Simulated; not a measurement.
# Cu3O2 (I4/mmm): a series of runs

Runs on Cu3O2. Level: PBEsol. Tasks: single point.

All numbers are computed with an electronic-structure code; they aren't measurements. Logs are shortened: lines on timing, memory, paths and dates and some standing lists are left out, and cuts for length are marked.

## 1. The crystal as given

It takes space group I4/mmm (No. 139, tetragonal). The conventional cell has a = 4.046 Å, b = 4.046 Å, c = 7.347 Å, α = 90.00°, β = 90.00°, γ = 90.00°. Around Cu (site symmetry 4/mmm) lie 4 O at 2.02 Å. Around Cu (site symmetry -4m2) lie 2 O at 1.84 Å. O (site symmetry mmm) is surrounded by 4 Cu at 1.84 to 2.02 Å.

The cell comes from a database or a generator and needn't be the stable form of this composition.

## 2. Single point, PBEsol, 11.31 Å³/atom (volume scaled by 0.94)

File input.yaml:

```yaml
crystal:
  lattice:
    - [-1.9816850654, 1.9816850654, 3.5986241819]
    - [1.9816850654, -1.9816850654, 3.5986241819]
    - [1.9816850654, 1.9816850654, -3.5986241819]
  atoms:
    - { symbol: Cu, position: [0.0, 0.0, 0.0] }
    - { symbol: Cu, position: [0.75, 0.25, 0.5] }
    - { symbol: Cu, position: [0.25, 0.75, 0.5] }
    - { symbol: O, position: [0.5, 0.0, 0.5] }
    - { symbol: O, position: [0.0, 0.5, 0.5] }
kpoints:
  mp_grid: { grid: [9, 9, 9] }
scf:
  occupations: { method: fermi_dirac, width: 0.05 }
hamiltonian:
  xc: pbesol
  pseudopotentials: { kind: all_electron, lapw: { basis_error: 0.001 } }
output:
  forces: true
  stress: true
  eigenvalues: true
```

Potentials or basis: all-electron LAPW, scalar-relativistic.

Run with:

```sh
$ dft run input.yaml --threads 4 --pin off --max-ram 12288MiB --backend cpu --events-out ev --progress --plain --runs-dir out
```

What it wrote:

```text
Warning: RAYON_NUM_THREADS=4 ignored (pool sized by the plan → 4); use --threads N
LAPW: plane waves up to 11.699 Å⁻¹, error target 1.0e-3 eV per atom; small_component_spin mean_spin; O in spheres of 0.802 Å, 8 of its electrons in bands, Dirac shells []; Cu in spheres of 0.997 Å, 19 of its electrons in bands, Dirac shells [] (how accurate: hamiltonian.pseudopotentials.lapw.basis_error, Limitations)
Engine: dft, aarch64-unknown-linux-gnu
Pseudopotentials: kind: all_electron
Pseudopotential: Cu, LAPW, valence charge 19, lapw/all_electron/scalar/gaussian/Cu, Koelling and Harmon's equation, gaussian nucleus
Pseudopotential: O, LAPW, valence charge 8, lapw/all_electron/scalar/gaussian/O, Koelling and Harmon's equation, gaussian nucleus
Functional definition: PBEsol
  exchange = pbesol_x
  correlation = pbesol_c
Crystal: 5 atoms, lattice volume = 56.528 Å³
Basis set: ecut = 521.417054355122 eV, 1557 PW (Γ), FFT grids on a1+a3, a2+a3, a3, exchange–correlation at level 2
Bands: 44, of which v1, the nominal top of the filled ones, is band 37 counted from 1 (36 counted from 0)
Symmetry: 16 space group operations
Space group: I4/mmm (ITA 139), of the structure as read, at distance tolerance 3.8e-5 Å
k-points: 75 of 729
Non-local potential: Cu, projectors of the file, none
Non-local potential: O, projectors of the file, none
Initial density: superposition of atomic densities (chi_scale 0.1, normalization cell, long waves kept (reshape's long-wave potential 0.02 eV rms))
Initial wavefunctions: plane waves of lowest kinetic energy (no species holds an atomic orbital)
Functional: x = pbesol(κ = 0.804, μ = 0.12345679012345678), c = pbesol(β = 0.046)
iter 1 solved again at ethr=2.07e-2 eV; its pass at ethr=1.00e-1 eV (dr2=1.51e1 eV) is discarded
SCF iter   1: F=—  HF=-139081.004222 eV  |F-HF|=—  |Δ(HF+E_count)|=         —  Δρ=1.57e-1  dr2=1.52e1  ethr=2.07e-2  ⟨swp⟩=2.0  Hψ=20614  notcnv=0
preconditioner: auto → LDOS  [metal: Δε(μ)=0.019 eV  Ē_g=10.910 eV  σ=0.050 eV  W_gap=0.09  n_scr=22 (ndim 8)  ℏωp=33.1 eV  f_vac=0.073  D(μ)=3.25/eV (n_scr^D=34)  β→1.0]
SCF iter   2: F=—  HF=-139076.034982 eV  |F-HF|=—  |Δ(HF+E_count)|=    4.97e0  Δρ=5.31e-2  dr2=2.04e0  ethr=2.07e-2  ⟨swp⟩=2.1  Hψ=9905  notcnv=0
SCF iter   3: F=—  HF=-139074.888233 eV  |F-HF|=—  |Δ(HF+E_count)|=    1.15e0  Δρ=3.52e-2  dr2=6.67e-1  ethr=2.79e-3  ⟨swp⟩=3.0  Hψ=11705  notcnv=0
SCF iter   4: F=—  HF=-139073.891265 eV  |F-HF|=—  |Δ(HF+E_count)|=   9.97e-1  Δρ=1.41e-2  dr2=1.36e-1  ethr=9.14e-4  ⟨swp⟩=2.1  Hψ=10057  notcnv=0
iter 5 solved again at ethr=1.67e-5 eV; its pass at ethr=1.86e-4 eV (dr2=1.22e-2 eV) is discarded
SCF iter   5: F=—  HF=-139073.811068 eV  |F-HF|=—  |Δ(HF+E_count)|=         —  Δρ=3.73e-3  dr2=1.22e-2  ethr=1.67e-5  ⟨swp⟩=2.0  Hψ=16599  notcnv=0
the basis was enlarged: its passes take 935.2 KiB over the memory plan, 4 of 4 planned eigensolver slots
SCF iter   6: F=—  HF=-139073.806630 eV  |F-HF|=—  |Δ(HF+E_count)|=   4.44e-3  Δρ=1.39e-3  dr2=1.65e-3  ethr=1.67e-5  ⟨swp⟩=2.0  Hψ=9511  notcnv=0
SCF iter   7: F=—  HF=-139073.805832 eV  |F-HF|=—  |Δ(HF+E_count)|=   7.98e-4  Δρ=3.24e-4  dr2=6.96e-5  ethr=2.26e-6  ⟨swp⟩=2.0  Hψ=9511  notcnv=0
SCF iter   8: F=—  HF=-139073.805808 eV  |F-HF|=—  |Δ(HF+E_count)|=   2.39e-5  Δρ=8.43e-5  dr2=3.15e-6  ethr=9.53e-8  ⟨swp⟩=2.0  Hψ=9511  notcnv=0
SCF iter   9: F=-139073.805808 eV  HF=-139073.805808 eV  |F-HF|=1.04e-7  |Δ(HF+E_count)|=   9.75e-8  Δρ=8.75e-6  dr2=5.15e-8  ethr=4.31e-9  ⟨swp⟩=2.0  Hψ=9511  notcnv=0
SCF 1 converged in 9 iterations: F = -139073.805808 eV  dr2 = 5.15e-8
SCF converged after 9 iterations
Free energy (F): -139073.805808 eV
Harris-Foulkes:  -139073.805808 eV  (|F-HF|=1.04e-7)
Internal energy: -139073.790089 eV  (E = F + TS)
E sigma→0 (E₀):  -139073.797948 eV
Entropy (-TS):   -0.015719 eV (-3.144 meV/atom)
Fermi energy:    11.462399 eV
--- Per-component energies (eV) ---
  E_band       = -3315.763390
  E_kinetic    = 141373.333426
  E_xc         = -5859.955932
  E_electrostatic = -274587.167583  (all electrons and nuclei)
  E_smearing   = -0.015719  (= −TS)
  E_closure    = 0.000000  (closes the sum)
  E_atoms      = -139048.718718  (free atoms, spherical and without spin; not in F)
  Σ components = -139073.805808   (vs F -139073.805808, Δ=0.00e0)
  Basis errors (estimates in eV, not in F): energy 4.6e-4 per atom: plane waves 4.2e-4 (2.5e-4 summed), levels above the bands 4.0e-101, relativity 7.8e-8, radial functions 3.6e-5, core shells 6.7e-8; eigenvalues (radial functions only) 7.6e-6; not estimated: angular momenta, meshes, grids; target (lapw.basis_error) 1.0e-3; muffin-tin radii O 0.802 Å, Cu 0.997 Å
--- Forces (eV/Å), atoms counted from 1 ---
  atom   1  Cu     0.00000000     0.00000000     0.00000000
  atom   2  Cu     0.00000000     0.00000000     0.00000000
  atom   3  Cu    -0.00000000    -0.00000000     0.00000000
  atom   4  O     -0.00000000     0.00000000    -0.00000000
  atom   5  O     -0.00000000     0.00000000    -0.00000000
  max |Σ_I F_I| component: 8.87e-30 eV/Å
--- Stress (GPa, compression-positive) ---
        1.185078       0.000000       0.000000
        0.000000       1.185078      -0.000000
        0.000000      -0.000000       5.591911
  P = ⅓ Tr σ = 2.6540 GPa (26.540 kbar)
--- Band table (eV; the first three rows and the last of 75) ---
  k-point 0: bands = ["-493.1058", "-493.1058", "-100.9028", "-100.6074", "-100.6052", "-58.4502", "-58.4502", "-58.4173", "-58.3440", "-58.3407", "-58.0556", "-58.0556", "-58.0387", "-58.0387", "-8.1734", "-6.7415", "4.3322", "5.3591", "5.3591", "6.0219", "6.3510", "8.0635", "8.2069", "8.2069", "8.2992", "8.8670", "8.8670", "9.0349", "9.0923", "9.1818", "9.4211", "9.4211", "9.7159", "9.8861", "10.5905", "10.5905", "11.9040", "12.0541", "16.5702", "16.5702", "18.5745", "18.7971", "22.4540", "22.6345"]
  k-point 1: bands = ["-493.1058", "-493.1058", "-100.9028", "-100.6073", "-100.6053", "-58.4507", "-58.4502", "-58.4168", "-58.3437", "-58.3412", "-58.0556", "-58.0535", "-58.0408", "-58.0385", "-8.0999", "-6.7776", "4.2573", "5.1448", "5.3992", "6.0279", "6.4412", "7.7772", "8.2182", "8.2554", "8.3713", "8.4621", "8.5551", "9.1040", "9.3665", "9.3995", "9.4223", "9.4464", "9.8069", "10.0227", "10.6355", "10.6902", "11.7176", "12.2410", "15.4889", "17.0622", "18.9154", "19.9360", "22.7851", "22.8190"]
  k-point 2: bands = ["-493.1058", "-493.1058", "-100.9028", "-100.6070", "-100.6056", "-58.4518", "-58.4502", "-58.4155", "-58.3430", "-58.3423", "-58.0558", "-58.0481", "-58.0463", "-58.0382", "-7.9059", "-6.8670", "4.0709", "4.6286", "5.4374", "6.0478", "6.3396", "7.4180", "8.1968", "8.2653", "8.3609", "8.5278", "8.5712", "9.2051", "9.2206", "9.3785", "9.3916", "9.6499", "9.6533", "10.5436", "10.7456", "11.2144", "11.4450", "12.6956", "13.9674", "18.0694", "19.6757", "20.8412", "21.2395", "23.5806"]
  k-point 74: bands = ["-493.1058", "-493.1058", "-100.9027", "-100.6074", "-100.6052", "-58.4507", "-58.4505", "-58.4121", "-58.3466", "-58.3433", "-58.0547", "-58.0546", "-58.0393", "-58.0393", "-7.6758", "-7.1902", "3.1829", "5.6963", "5.9353", "7.0352", "7.1946", "7.5546", "7.6034", "7.7195", "7.8552", "8.0096", "8.4628", "8.8576", "9.1164", "9.3328", "9.4858", "9.5717", "9.6542", "9.8335", "10.1665", "11.1149", "11.1333", "15.1018", "16.2498", "17.1069", "17.9365", "19.2017", "22.1058", "24.5168"]
```

It took 29 s on 4 threads of Arm Neoverse V2, shared host; peak memory 1 GiB.

What came out:

- Free energy: -139073.8058 eV
- Pressure: 2.7 GPa
- Band gap on the k mesh: none (metal or under the smearing width)

Caveat: an odd number of electrons without spin polarisation forces a metal; a magnetic or distorted state may lie lower; the run has no spin polarisation; semilocal functionals often make such compounds metallic where correlation or magnetic order opens a gap, which also shifts bond lengths.

## 3. Single point, PBEsol, 11.55 Å³/atom (volume scaled by 0.96)

Changes to input.yaml since step 2:

```diff
@@ -2,5 +2,5 @@
   lattice:
-    - [-1.9816850654, 1.9816850654, 3.5986241819]
-    - [1.9816850654, -1.9816850654, 3.5986241819]
-    - [1.9816850654, 1.9816850654, -3.5986241819]
+    - [-1.9956410538, 1.9956410538, 3.6239674407]
+    - [1.9956410538, -1.9956410538, 3.6239674407]
+    - [1.9956410538, 1.9956410538, -3.6239674407]
   atoms:
```

Potentials or basis: all-electron LAPW, scalar-relativistic.

Run with:

```sh
$ dft run input.yaml --threads 4 --pin off --max-ram 12288MiB --backend cpu --events-out ev --progress --plain --runs-dir out
```

Run time: 30 s. Hardware: 4 threads of Arm Neoverse V2, shared host; peak memory 1 GiB.

It converged, with:

```yaml
Free_energy: -139073.8130 eV
Pressure: -0.7 GPa
Band_gap_on_the_k_mesh: none (metal or under the smearing width)
```

Caveat: an odd number of electrons without spin polarisation forces a metal; a magnetic or distorted state may lie lower; the run has no spin polarisation; semilocal functionals often make such compounds metallic where correlation or magnetic order opens a gap, which also shifts bond lengths.

## 4. Single point, PBEsol, 11.79 Å³/atom (volume scaled by 0.98)

Changes to input.yaml since step 3:

```diff
@@ -2,5 +2,5 @@
   lattice:
-    - [-1.9956410538, 1.9956410538, 3.6239674407]
-    - [1.9956410538, -1.9956410538, 3.6239674407]
-    - [1.9956410538, 1.9956410538, -3.6239674407]
+    - [-2.0094045305, 2.0094045305, 3.6489611095]
+    - [2.0094045305, -2.0094045305, 3.6489611095]
+    - [2.0094045305, 2.0094045305, -3.6489611095]
   atoms:
```

Run with:

```sh
$ dft run input.yaml --threads 4 --pin off --max-ram 12288MiB --backend cpu --events-out ev --progress --plain --runs-dir out
```

It took 31 s on 4 threads of Arm Neoverse V2, shared host; peak memory 1 GiB.

Results (log left out):

| Quantity | Value |
| --- | --- |
| Free energy | -139073.7968 eV |
| Pressure | -3.6 GPa |
| Band gap on the k mesh | none (metal or under the smearing width) |

Caveat: an odd number of electrons without spin polarisation forces a metal; a magnetic or distorted state may lie lower; the run has no spin polarisation; semilocal functionals often make such compounds metallic where correlation or magnetic order opens a gap, which also shifts bond lengths.

## 5. Single point, PBEsol, 12.03 Å³/atom

Changes to input.yaml since step 4:

```diff
@@ -2,5 +2,5 @@
   lattice:
-    - [-2.0094045305, 2.0094045305, 3.6489611095]
-    - [2.0094045305, -2.0094045305, 3.6489611095]
-    - [2.0094045305, 2.0094045305, -3.6489611095]
+    - [-2.022982, 2.022982, 3.673617]
+    - [2.022982, -2.022982, 3.673617]
+    - [2.022982, 2.022982, -3.673617]
   atoms:
```

Run with:

```sh
$ dft run input.yaml --threads 4 --pin off --max-ram 12288MiB --backend cpu --events-out ev --progress --plain --runs-dir out
```

It took 31 s on 4 threads of Arm Neoverse V2, shared host; peak memory 1 GiB.

Results (log left out):

```
Free energy            : -139073.7599 eV
Pressure               : -6.2 GPa
Band gap on the k mesh : none (metal or under the smearing width)
```

Caveat: an odd number of electrons without spin polarisation forces a metal; a magnetic or distorted state may lie lower; the run has no spin polarisation; semilocal functionals often make such compounds metallic where correlation or magnetic order opens a gap, which also shifts bond lengths.

## 6. Single point, PBEsol, 12.27 Å³/atom (volume scaled by 1.02)

Changes to input.yaml since step 5:

```diff
@@ -2,5 +2,5 @@
   lattice:
-    - [-2.022982, 2.022982, 3.673617]
-    - [2.022982, -2.022982, 3.673617]
-    - [2.022982, 2.022982, -3.673617]
+    - [-2.0363796222, 2.0363796222, 3.6979462984]
+    - [2.0363796222, -2.0363796222, 3.6979462984]
+    - [2.0363796222, 2.0363796222, -3.6979462984]
   atoms:
```

Potentials or basis: all-electron LAPW, scalar-relativistic.

Run with:

```sh
$ dft run input.yaml --threads 4 --pin off --max-ram 12288MiB --backend cpu --events-out ev --progress --plain --runs-dir out
```

Run time: 30 s. Hardware: 4 threads of Arm Neoverse V2, shared host; peak memory 1 GiB.

Results (log left out):

```
Free energy            : -139073.7047 eV
Pressure               : -8.5 GPa
Band gap on the k mesh : none (metal or under the smearing width)
```

Caveat: an odd number of electrons without spin polarisation forces a metal; a magnetic or distorted state may lie lower; the run has no spin polarisation; semilocal functionals often make such compounds metallic where correlation or magnetic order opens a gap, which also shifts bond lengths.

## 7. Single point, PBEsol, 12.51 Å³/atom (volume scaled by 1.04)

Changes to input.yaml since step 6:

```diff
@@ -2,5 +2,5 @@
   lattice:
-    - [-2.0363796222, 2.0363796222, 3.6979462984]
-    - [2.0363796222, -2.0363796222, 3.6979462984]
-    - [2.0363796222, 2.0363796222, -3.6979462984]
+    - [-2.0496032371, 2.0496032371, 3.7219596096]
+    - [2.0496032371, -2.0496032371, 3.7219596096]
+    - [2.0496032371, 2.0496032371, -3.7219596096]
   atoms:
```

Run with:

```sh
$ dft run input.yaml --threads 4 --pin off --max-ram 12288MiB --backend cpu --events-out ev --progress --plain --runs-dir out
```

Wall time 28 s (4 threads of Arm Neoverse V2, shared host); peak memory 0.99 GiB.

Results (log left out):

```
Free energy            : -139073.6333 eV
Pressure               : -10.5 GPa
Band gap on the k mesh : none (metal or under the smearing width)
```

Caveat: an odd number of electrons without spin polarisation forces a metal; a magnetic or distorted state may lie lower; the run has no spin polarisation; semilocal functionals often make such compounds metallic where correlation or magnetic order opens a gap, which also shifts bond lengths.

## 8. Single point, PBEsol, 12.75 Å³/atom (volume scaled by 1.06)

Changes to input.yaml since step 7:

```diff
@@ -2,5 +2,5 @@
   lattice:
-    - [-2.0496032371, 2.0496032371, 3.7219596096]
-    - [2.0496032371, -2.0496032371, 3.7219596096]
-    - [2.0496032371, 2.0496032371, -3.7219596096]
+    - [-2.0626583867, 2.0626583867, 3.7456669979]
+    - [2.0626583867, -2.0626583867, 3.7456669979]
+    - [2.0626583867, 2.0626583867, -3.7456669979]
   atoms:
```

Run with:

```sh
$ dft run input.yaml --threads 4 --pin off --max-ram 12288MiB --backend cpu --events-out ev --progress --plain --runs-dir out
```

Run time: 28 s. Hardware: 4 threads of Arm Neoverse V2, shared host; peak memory 0.99 GiB.

The run converged. Its results:

* Free energy: -139073.5475 eV
* Pressure: -12.3 GPa
* Band gap on the k mesh: none (metal or under the smearing width)

Caveat: an odd number of electrons without spin polarisation forces a metal; a magnetic or distorted state may lie lower; the run has no spin polarisation; semilocal functionals often make such compounds metallic where correlation or magnetic order opens a gap, which also shifts bond lengths.

## 9. The reference run

An earlier run on the cell as given: functional PBEsol; potentials or basis all-electron LAPW, scalar-relativistic; cutoff 499 eV (chosen from the basis error); basis error allowed 0.001 eV/atom; k mesh 9 × 9 × 9; occupations fermi-dirac, width 0.05 eV; no spin polarisation.

- Pressure: -6.2 GPa
- Band gap on the k mesh: none (metal or under the smearing width)
- Loewdin charges: Cu +0.88, +0.66; O -0.91 e
